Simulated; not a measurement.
# HfO2: C on a O site, part 2 of 4

Aim: put C on a O site into a supercell of HfO2 (Pca2_1 host), relax it, and see where its spin, its levels and any extra charge sit.

DFT PBE, scalar-relativistic, plane waves, PAW. The steps go on from the part before.

## 4. The neutral defect

input.yaml reads:

```yaml
crystal:
  lattice:
    - [-5.219463, 5.004764, 5.032685]
    - [5.219463, -5.004764, 5.032685]
    - [5.219463, 5.004764, -5.032685]
  atoms:
    - { symbol: Hf, position: [0.2629242113, 0.1336180299, 0.1553459693], spin: 0.2 }
    - { symbol: Hf, position: [0.7596433285, 0.644155049, 0.1514404102] }
    - { symbol: Hf, position: [0.7550846898, 0.1369463332, 0.6493806238] }
    - { symbol: Hf, position: [0.2551893866, 0.6365936303, 0.6485957493] }
    - { symbol: Hf, position: [0.0084350579, 0.1074345067, 0.3654146802] }
    - { symbol: Hf, position: [0.5160235452, 0.611329834, 0.3665997079], spin: 0.2 }
    - { symbol: Hf, position: [0.5020279134, 0.1027441944, 0.8651669604] }
    - { symbol: Hf, position: [0.0061171144, 0.6048539482, 0.8658897054] }
    - { symbol: Hf, position: [0.9698363267, 0.3870324025, 0.1220314109], spin: 0.2 }
    - { symbol: Hf, position: [0.4898921558, 0.887913616, 0.132838363] }
    - { symbol: Hf, position: [0.4883725067, 0.3876124857, 0.6309749951] }
    - { symbol: Hf, position: [0.9898072359, 0.8922735365, 0.634339411] }
    - { symbol: Hf, position: [0.7396712708, 0.3557978408, 0.3498774471] }
    - { symbol: Hf, position: [0.2382820263, 0.8529234399, 0.349286689] }
    - { symbol: Hf, position: [0.2392898082, 0.3576071413, 0.8498839336] }
    - { symbol: Hf, position: [0.738470057, 0.8541324074, 0.8508978481] }
    - { symbol: C, position: [0.2228709791, 0.3745665297, 0.2221671494], spin: 0.2 }
    - { symbol: O, position: [0.7281986156, 0.8753625043, 0.2260951041] }
    - { symbol: O, position: [0.7258861765, 0.3720062568, 0.7283336488] }
    - { symbol: O, position: [0.2239901373, 0.8722211694, 0.7259019804] }
    - { symbol: O, position: [0.971552192, -0.014254569, 0.1009056867] }
    - { symbol: O, position: [0.4786217502, 0.5075660344, 0.1015270197] }
    - { symbol: O, position: [0.4739054429, -0.0003355941, 0.6020983413] }
    - { symbol: O, position: [0.9761035033, 0.4988492007, 0.6025561246] }
    - { symbol: O, position: [0.4767542164, 0.1129176387, 0.0973774828] }
    - { symbol: O, position: [0.9715991538, 0.6195600499, 0.0954807254] }
    - { symbol: O, position: [0.9768610948, 0.1175650035, 0.5983082161] }
    - { symbol: O, position: [0.4687864714, 0.609920588, 0.5868150407] }
    - { symbol: O, position: [0.7159062549, 0.3778561492, 0.1064347678] }
    - { symbol: O, position: [0.2259291493, 0.8720970117, 0.1087401038] }
    - { symbol: O, position: [0.2253613338, 0.3774345156, 0.6078870554] }
    - { symbol: O, position: [0.7313103148, 0.8819110652, 0.6163260761] }
    - { symbol: O, position: [0.2713400182, 0.1264799441, 0.4028318052] }
    - { symbol: O, position: [0.7766867425, 0.6309244782, 0.4042134622] }
    - { symbol: O, position: [0.7636401658, 0.1242183163, 0.9012743692] }
    - { symbol: O, position: [0.2684225307, 0.6267420861, 0.9024007475] }
    - { symbol: O, position: [0.5268470439, 0.3664383824, 0.3962437061] }
    - { symbol: O, position: [0.0225155989, 0.8697312206, 0.394550939] }
    - { symbol: O, position: [0.0183382754, 0.3649993129, 0.8926171257] }
    - { symbol: O, position: [0.5161842796, 0.8614885299, 0.8869705834] }
    - { symbol: O, position: [0.6504962692, 0.1240810233, 0.3988286974] }
    - { symbol: O, position: [0.1433693514, 0.6196212591, 0.3947596146] }
    - { symbol: O, position: [0.1540313715, 0.131822416, 0.9087087787] }
    - { symbol: O, position: [0.6428889092, 0.6200354746, 0.8936193529] }
    - { symbol: O, position: [0.8931553595, 0.2469722817, 0.2717218225] }
    - { symbol: O, position: [0.4107450634, 0.7617720026, 0.2841220349] }
    - { symbol: O, position: [0.3945662706, 0.2478138496, 0.7731614182] }
    - { symbol: O, position: [0.8996101502, 0.7501671843, 0.7745666508] }
magnetization:
  spin_polarized: true
basis:
  ecutwfc: 420
  fft_grid_basis: typed
kpoints:
  mp_grid: { grid: [2, 2, 2] }
hamiltonian:
  xc: pbe
  pseudopotentials: { kind: paw }
scf:
  occupations: { method: gaussian, width: 0.05 }
output:
  forces: true
  stress: false
  eigenvalues: true
  bader: true
  write_density: true
  volumetric_format: npy
  populations: true
```

Launch:

```console
$ dft run input.yaml --threads 4 --pin off --max-ram 10240MiB --backend cpu --events-out ev --progress --plain --runs-dir out
```

Log:

```text
Warning: RAYON_NUM_THREADS=4 ignored (pool sized by the plan → 4); use --threads N
Engine: dft, aarch64-unknown-linux-gnu
Pseudopotentials: kind: paw
Pseudopotential: Hf, paw, valence charge 26, recommended cutoff 420 eV (normal), Hf.paw
Pseudopotential: C, paw, valence charge 4, recommended cutoff 420 eV (normal), C.paw
Pseudopotential: O, paw, valence charge 6, recommended cutoff 420 eV (normal), O.paw
Functional definition: PBE
  parameter kappa = 0.804
  parameter beta = 0.06672455060314922
  exchange = pbe_x(kappa = kappa, mu = beta*pi^2/3)
  correlation = pbe_c(beta = beta)
Crystal: 48 atoms, lattice volume = 525.859 Å³
Basis set: ecut = 420 eV, 10293 PW (Γ), exchange–correlation on 120×120×120 points (8 copies of the dense FFT grid, shifted against one another)
Bands: 365, of which v1, the nominal top of the filled ones, is band 303 counted from 1 (302 counted from 0)
Symmetry: 1 space group operations
Space group: P1 (ITA 1), of the structure as read, at distance tolerance 8.1e-5 Å
Magnetic group: BNS 1.1 (UNI 1), of the structure as read, at distance tolerance 8.1e-5 Å
k-points: 8
Non-local potential: Hf, projectors of the file, l = 0: 3, l = 1: 2, l = 2: 2, l = 3: 3
Non-local potential: C, projectors of the file, l = 0: 2, l = 1: 2, l = 2: 1
Non-local potential: O, projectors of the file, l = 0: 2, l = 1: 2, l = 2: 1
PAW form: soft (Blöchl's): semilocal exchange-correlation on the pseudo side does not see the compensation charge
PAW one-centre angular grid: Hf, 590 points (default); XC on 64 Gauss nodes
PAW one-centre angular grid: C, 110 points (default); XC on 64 Gauss nodes
PAW one-centre angular grid: O, 110 points (default); XC on 64 Gauss nodes
Initial density: superposition of atomic densities (chi_scale 0.1, normalization cell, long waves kept (reshape's long-wave potential 0.16 eV rms))
Starting moments: Σ|m| = 0.8 μB on 4 of 48 sites
Initial wavefunctions: pseudopotential atomic-orbital guess
Functional: x = pbe(κ = 0.804, μ = 0.2195149727645171), c = pbe(β = 0.06672455060314922)
SCF iter   1: F=—  HF=-269467.872426 eV  |F-HF|=—  |Δ(HF+E_count)|=         —  Δρ=4.46e-2 (↑4.36e-2 ↓4.46e-2)  dr2=3.70e1  dr2_m=2.60e-2  M=0.000 μB ∫|m|=0.101 μB  β_m=0.30  ethr=3.10e-3  ⟨swp⟩=5.0  Hψ=17185  notcnv=0  defer=239
Mixer restart at iter 1: flushing history
preconditioner: auto → Resta (q_TF=auto, 2.794 Å⁻¹)  ε∞=5.2  [insulator: Δε(μ)=0.652 eV  Ē_g=18.912 eV  σ=0.050 eV  W_gap=1.00  n_scr=192 (ndim 8)  ℏωp=38.8 eV  f_vac=0.000  D(μ)=0.00/eV (n_scr^D=0)  ε∞_Penn≈5.2]
spin=Collinear: Resta preconditioning applied to the charge; magnetization (m = ρ↑ − ρ↓) channel mixes plain (no charge-response kernel on spin).
SCF iter   2: F=—  HF=-269464.317404 eV  |F-HF|=—  |Δ(HF+E_count)|=    3.56e0  Δρ=2.97e-2 (↑2.89e-2 ↓2.97e-2)  dr2=1.72e1  dr2_m=1.30e-2  M=0.000 μB ∫|m|=0.080 μB  β_m=0.54  ethr=3.10e-3  ⟨swp⟩=3.0  Hψ=11411  notcnv=0  defer=892
[... 17 lines left out ...]
SCF iter  20: F=-269461.803066 eV  HF=-269461.803066 eV  |F-HF|=4.75e-8  |Δ(HF+E_count)|=   1.73e-7  Δρ=2.44e-6 (↑2.40e-6 ↓2.44e-6)  dr2=6.35e-8  dr2_m=1.17e-8  M=0.000 μB ∫|m|=0.959 μB  β_m=0.85  ethr=5.15e-11  ⟨swp⟩=3.0  Hψ=11128  notcnv=0  defer=878
SCF iter  21: F=-269461.803066 eV  HF=-269461.803066 eV  |F-HF|=1.73e-8  |Δ(HF+E_count)|=   2.50e-9  Δρ=1.53e-6 (↑1.35e-6 ↓1.53e-6)  dr2=2.34e-8  dr2_m=3.54e-9  M=0.000 μB ∫|m|=0.959 μB  β_m=0.75  ethr=1.05e-11  ⟨swp⟩=3.0  Hψ=12000  notcnv=0  defer=878
SCF iter  22: F=-269461.803066 eV  HF=-269461.803066 eV  |F-HF|=2.21e-9  |Δ(HF+E_count)|=  4.07e-10  Δρ=5.70e-7 (↑4.97e-7 ↓5.70e-7)  dr2=3.04e-9  dr2_m=5.55e-10  M=0.000 μB ∫|m|=0.959 μB  ethr=3.86e-12  ⟨swp⟩=8.4  Hψ=25484  notcnv=0
SCF 1 converged in 22 iterations: F = -269461.803066 eV  dr2 = 3.04e-9
at 2 of the mixer's solves, the last at iteration 10, it left a direction of its history that read negative out of its fit and stepped the other way along it
WARN: the net moment that the starting moments add up to was not kept: the SCF closed with a net magnetisation of 0.0e0 μB in size, at most 0.1 of the 0.8 μB that the starting moments add up to as vectors. Its absolute magnetisation is 9.6e-1 μB, where they sum to 0.8 μB in size (4 sites): that figure counts also what cancels out within the cell. The system's net moment may be that small; this SCF shows only that its start led to no larger one. To try another start: change the starting moments (crystal.atoms[].spin, magnetization.per_species, magnetization.initial_magnetization, or on a non-collinear deck that types none of these the spinor_matrix: blocks that start its atoms; where the total moment is fixed, keep their sum and leave initial_magnetization as it is; typed ones take the place of any that the run laid by itself, positive ones on a crystal's lanthanoids without a Hubbard term where scf.initial_density.shell_occupations: [] is typed); see also scf.mixing.spin_hold.
SCF converged after 22 iterations
Magnetization: 0.0000 μB (303.0000 up, 303.0000 down)
Absolute magnetization: 0.9730 μB (∫|ρ↑−ρ↓|, with the PAW one-centre terms)
Spin contamination: 0.4576 ħ² per cell (⟨S²⟩ above its minimum at these occupations)
Per-site moments (μB) at R_I (Å): [(-0.011449696981824112, 0.838576316096112), (0.00025274199853085404, 0.8419546052735235), (0.0008088809113978401, 0.8322200578143902), (-0.0005522026770104358, 0.8382945421276308), (0.00046815953966018313, 0.8354425654381492), (-0.0029604268661094757, 0.8347593816750214), (-2.968156719238562e-5, 0.8353309228730293), (-0.00014897556984341646, 0.8332035009073381), (0.002471327347550091, 0.8585304890812601), (0.00013459866850892678, 0.8339564122450326), (-0.0002852808949996298, 0.8383583965500293), (-0.0007267294672855207, 0.8348934557139539), (0.0011027975598550959, 0.8350660446359702), (-0.0001878533211423025, 0.8333753279012875), (-4.432750235927574e-5, 0.8362743347727453), (0.00018442051395213552, 0.827934895529613), (-0.0026495811100109555, 0.8840492014382612), (-3.363119837800724e-5, 0.8339564122450326), (0.0011295481734503233, 0.8383583965500293), (-0.002148790953180223, 0.8348934557139539), (0.0004884413978694927, 0.827934895529613), (0.0017071024656375778, 0.8362743347727453), (0.0005466836045913092, 0.8333753279012875), (0.00015165174028925735, 0.8350660446359702), (0.00062252067416496, 0.8721769543620399), (-0.000402124412140483, 0.8758313232053339), (0.00011673044260371988, 0.8809130093445505), (0.002224254426328377, 0.8770656092058403), (0.009112165925893694, 0.8768990817742478), (-0.011567487965331616, 0.8655485529069253), (0.0015168817458853187, 0.869094418498808), (-6.210196781415269e-5, 0.8669337115860303), (0.010319487077133663, 0.8702498905414274), (-0.0033723609464608897, 0.8703380172857689), (-0.0005479365164514585, 0.8585304890812601), (-0.00042585778670181033, 0.8760467601458135), (0.015762270446560204, 0.8587326016932614), (-0.0011800294739155867, 0.8743115233352252), (0.016279515742051845, 0.8778096570235282), (-0.00015489142268977009, 0.8709206090546505), (0.0006229735915571575, 0.8322200578143902), (-0.04200544582904722, 0.8382945421276308), (-0.016911464484138272, 0.838576316096112), (-0.00020636657445767363, 0.8419546052735235), (0.0040660731643634715, 0.8354425654381492), (0.007041942525355405, 0.8347593816750214), (-0.00017966648742221726, 0.8353309228730293), (0.0001747049783918895, 0.8332035009073381)]
Free energy (F): -269461.803066 eV
Harris-Foulkes:  -269461.803066 eV  (|F-HF|=2.21e-9)
Internal energy: -269461.803066 eV  (E = F + TS)
E sigma→0 (E₀):  -269461.803066 eV
Fermi energy:    16.813632 eV
--- Per-component energies (eV) ---
  E_band       = 730.913740
  E_kinetic    = 12304.527924
  E_local      = -93503.386933  (includes V_loc(G=0)·N_el)
  E_nonlocal   = -18365.608343
  E_hartree    = 42941.523983
  E_xc         = -7149.541211
  E_vxc        = -7256.572013  (∫ρ·V_xc dr)
  E_paw        = -115844.514431  (= ΣΔE_a)
  E_vpaw       = 21668.826576  (= ΣTr[D̂ρ^β])
  E_aug_tail   = 0.076784  (compensation charges beyond the density's cutoff)
  E_ewald      = -89844.880838
  E_smearing   = -0.000000  (= −TS)
  E_closure    = 0.000000  (closes the sum)
  Σ components = -269461.803066   (vs F -269461.803066, Δ=0.00e0)
--- Forces (eV/Å), atoms counted from 1 ---
  atom   1  Hf    -0.04245011     0.00287455    -0.02505538
  atom   2  Hf     0.00085211    -0.00203263     0.00842991
  atom   3  Hf    -0.01066238    -0.01255696     0.00614281
  atom   4  Hf    -0.00801980     0.01260343    -0.00185448
  atom   5  Hf    -0.00915550    -0.00083439    -0.02065130
  atom   6  Hf    -0.00660629    -0.00168743    -0.01959154
  atom   7  Hf     0.00452597     0.00690286     0.00046511
  atom   8  Hf     0.00703794     0.00848369     0.00031247
  atom   9  Hf    -0.02486577     0.00669273     0.03605207
  atom  10  Hf    -0.00645443     0.00976170    -0.00541009
  atom  11  Hf     0.00189878    -0.00663751     0.01219975
  atom  12  Hf    -0.00780981    -0.00908563    -0.00819520
  atom  13  Hf    -0.00901071    -0.00658668    -0.00554822
  atom  14  Hf    -0.01680919    -0.00737736     0.00931921
  atom  15  Hf     0.00985095    -0.00338940    -0.01003818
  atom  16  Hf     0.00037868     0.01614723    -0.00294331
  atom  17  C      0.02728785     0.00005789     0.03834784
  atom  18  O     -0.00305771     0.00191176     0.00517008
  atom  19  O      0.00021137    -0.00773457     0.00538513
  atom  20  O      0.00774011    -0.00417113    -0.00718334
  atom  21  O      0.00271906    -0.00829412     0.00059766
  atom  22  O      0.00709547     0.00179038    -0.01503335
  atom  23  O      0.00190686     0.00222517     0.00261317
  atom  24  O      0.00500523    -0.00135077    -0.00640040
  atom  25  O      0.00353336    -0.00659946     0.00325620
  atom  26  O     -0.00782134     0.00547134    -0.00015445
  atom  27  O      0.01222268     0.00913988     0.00057767
  atom  28  O     -0.01200354    -0.00479595     0.00602255
  atom  29  O      0.01271459    -0.00283069    -0.01140979
  atom  30  O     -0.01439301     0.01047654    -0.01625598
  atom  31  O      0.00611275    -0.00588382    -0.00115349
  atom  32  O     -0.00514737    -0.00258267     0.00720684
  atom  33  O      0.00259809     0.00338479    -0.00408445
  atom  34  O      0.01044337    -0.00171354    -0.00432351
  atom  35  O      0.01472276     0.00977320     0.01118452
  atom  36  O      0.00243183    -0.00213045    -0.00341200
  atom  37  O      0.01707836     0.00014034     0.00830521
  atom  38  O      0.00310778     0.00102386     0.00236620
  atom  39  O      0.00136452     0.01467775     0.00160413
  atom  40  O     -0.00462665     0.00043854    -0.00004392
  atom  41  O      0.00292756     0.00965195    -0.00350867
  atom  42  O      0.03898694    -0.01080211    -0.00997233
  atom  43  O     -0.01056868    -0.01454528     0.00129135
  atom  44  O      0.00168126     0.00042950     0.00882239
  atom  45  O     -0.00057788    -0.00423563     0.00950605
  atom  46  O      0.00522243    -0.01623595     0.00618953
  atom  47  O      0.00375699     0.00198704    -0.00662290
  atom  48  O     -0.01538340     0.00805112    -0.00249307
  max |Σ_I F_I| component: 2.85e-5 eV/Å
--- Band table (eV; the first three rows and the last of 16) ---
[... 4 lines left out ...]
--- Löwdin populations: 48 sites ---
  site symbol       q [e]    m [muB]
     0     Hf     24.6733    -0.0168
     1     Hf     24.5905     0.0005
     2     Hf     24.5813     0.0024
     3     Hf     24.5817    -0.0010
     4     Hf     24.5849     0.0045
     5     Hf     24.6807    -0.0076
     6     Hf     24.5883     0.0000
     7     Hf     24.5859    -0.0000
     8     Hf     24.7061     0.0025
     9     Hf     24.5851     0.0001
    10     Hf     24.5869    -0.0008
    11     Hf     24.5838    -0.0020
    12     Hf     24.5972     0.0031
    13     Hf     24.5784    -0.0008
    14     Hf     24.5852     0.0005
    15     Hf     24.5832     0.0007
    16      C      4.5348     0.0244
    17      O      6.6565     0.0001
    18      O      6.6672     0.0010
    19      O      6.6629    -0.0023
    20      O      6.6561     0.0006
    21      O      6.6437     0.0014
    22      O      6.6611     0.0006
    23      O      6.6605     0.0001
    24      O      6.6540     0.0010
    25      O      6.6535    -0.0005
    26      O      6.6636     0.0002
    27      O      6.6540     0.0029
    28      O      6.6516     0.0117
    29      O      6.6474    -0.0151
    30      O      6.6568     0.0015
    31      O      6.6554    -0.0000
    32      O      6.6476     0.0102
    33      O      6.6545    -0.0043
    34      O      6.6505    -0.0008
    35      O      6.6590    -0.0005
    36      O      6.6503     0.0162
    37      O      6.6614    -0.0010
    38      O      6.6475     0.0157
    39      O      6.6616    -0.0002
    40      O      6.6616     0.0006
    41      O      6.6465    -0.0457
    42      O      6.6492    -0.0168
    43      O      6.6629    -0.0002
    44      O      6.6569     0.0052
    45      O      6.6529     0.0081
    46      O      6.6649    -0.0002
    47      O      6.6649     0.0002
  spilling = 0.002403 (of n_electrons = 606.000000)
--- Bader charges: 48 sites ---
  site symbol  charge [e]  shift [e]    m [muB]
     0     Hf      2.5492     0.0051    -0.0236
     1     Hf      2.6421     0.0057     0.0005
     2     Hf      2.6437     0.0055     0.0019
     3     Hf      2.6447     0.0056    -0.0012
     4     Hf      2.6426     0.0055     0.0027
     5     Hf      2.5453     0.0052    -0.0073
     6     Hf      2.6421     0.0057     0.0000
     7     Hf      2.6421     0.0056    -0.0003
     8     Hf      2.5276     0.0054     0.0056
     9     Hf      2.6463     0.0058     0.0003
    10     Hf      2.6439     0.0056    -0.0004
    11     Hf      2.6420     0.0055    -0.0016
    12     Hf      2.6389     0.0058     0.0024
    13     Hf      2.6454     0.0056    -0.0005
    14     Hf      2.6458     0.0056     0.0002
    15     Hf      2.6396     0.0056     0.0004
    16      C     -1.1243     0.0020     0.0238
    17      O     -1.3149     0.0032     0.0000
    18      O     -1.3184     0.0030     0.0013
    19      O     -1.3170     0.0031    -0.0026
    20      O     -1.3095     0.0030     0.0011
    21      O     -1.3016     0.0032     0.0025
    22      O     -1.3140     0.0031     0.0007
    23      O     -1.3150     0.0032     0.0002
    24      O     -1.3282     0.0027     0.0008
    25      O     -1.3307     0.0027    -0.0006
    26      O     -1.3292     0.0025     0.0001
    27      O     -1.3113     0.0022     0.0026
    28      O     -1.3241     0.0026     0.0097
    29      O     -1.3200     0.0027    -0.0124
    30      O     -1.3297     0.0026     0.0029
    31      O     -1.3293     0.0027     0.0000
    32      O     -1.3262     0.0027     0.0146
    33      O     -1.3260     0.0026    -0.0037
    34      O     -1.3247     0.0027    -0.0010
    35      O     -1.3271     0.0026    -0.0006
    36      O     -1.3229     0.0025     0.0186
    37      O     -1.3256     0.0025    -0.0015
    38      O     -1.3170     0.0024     0.0213
    39      O     -1.3283     0.0025    -0.0002
    40      O     -1.3123     0.0030     0.0008
    41      O     -1.2948     0.0029    -0.0481
    42      O     -1.2896     0.0027    -0.0215
    43      O     -1.3173     0.0030    -0.0002
    44      O     -1.3135     0.0030     0.0048
    45      O     -1.3092     0.0032     0.0077
    46      O     -1.3142     0.0030    -0.0002
    47      O     -1.3154     0.0030     0.0002
  estimated error of the sums over rays = 6.2e-4 e
```

It took 7.3 min on 4 threads of Arm Neoverse V1, shared host; peak memory 4.9 GiB.

Density of the defect cell less that of the perfect one in a lattice plane of the grid's cell (edges 8.81 and 8.81 Å, at 0.372 of the third edge), which holds Hf and C and O.

Values in e/Å³, 12 rows by 12 columns:
```
 0.34  0.14 -0.04 -0.34  0.07 -0.01 -0.05 -0.01  0.00  0.01  0.01  0.03
-0.47 -0.07 -0.06  1.28  0.14 -0.07 -0.12 -0.01  0.02  0.14  0.05 -0.05
-0.02  0.00  0.05  0.08 -0.01 -0.03 -0.09  0.00  0.31  0.56  0.00 -0.01
 0.01  0.00 -0.08 -0.39 -0.02 -0.39 -0.86  0.08 -0.53 -0.60 -0.02  0.01
 0.03  0.00  0.05  0.37  0.02 -0.12  1.10  0.05 -0.05 -0.02  0.01  0.07
 0.00  0.01  0.07  0.04  0.01  0.03  0.06  0.17  0.03 -0.01  0.02  0.05
-0.06 -0.01  0.01  0.01  0.01 -0.05 -0.15  0.88 -0.02 -0.30  0.23 -0.01
-0.14 -0.01  0.01 -0.10  0.02 -0.17 -0.74  0.01 -0.40  0.87  0.21 -0.07
-0.23 -0.06 -0.45 -3.81  0.02 -0.01 -0.03  0.00 -0.01  0.05 -0.01 -0.02
-6.45 -0.93 -1.23 -1.29  0.03  0.00  0.00  0.01  0.07 -0.67 -0.10  1.01
-1.84 -0.12 -0.04 -0.01  0.00 -0.02  0.00  0.05  1.07 -0.35  0.16  6.56
 0.06  0.07  0.01  0.00 -0.03 -0.01  0.00  0.03  0.11  0.02  0.07  0.38
```
Columns run along the first of these edges and rows up along the second, over one cell in 12 and 12 even steps from the bottom left corner. Atoms in the plane (fractional): Hf at (0.97, 0.12), Hf at (0.49, 0.63), Hf at (0.74, 0.35), Hf at (0.24, 0.85), C at (0.22, 0.22), O at (0.73, 0.73), O at (0.72, 0.11), O at (0.23, 0.61), O at (0.53, 0.40), O at (0.02, 0.89).

(Part 2 of 4 ends here.)
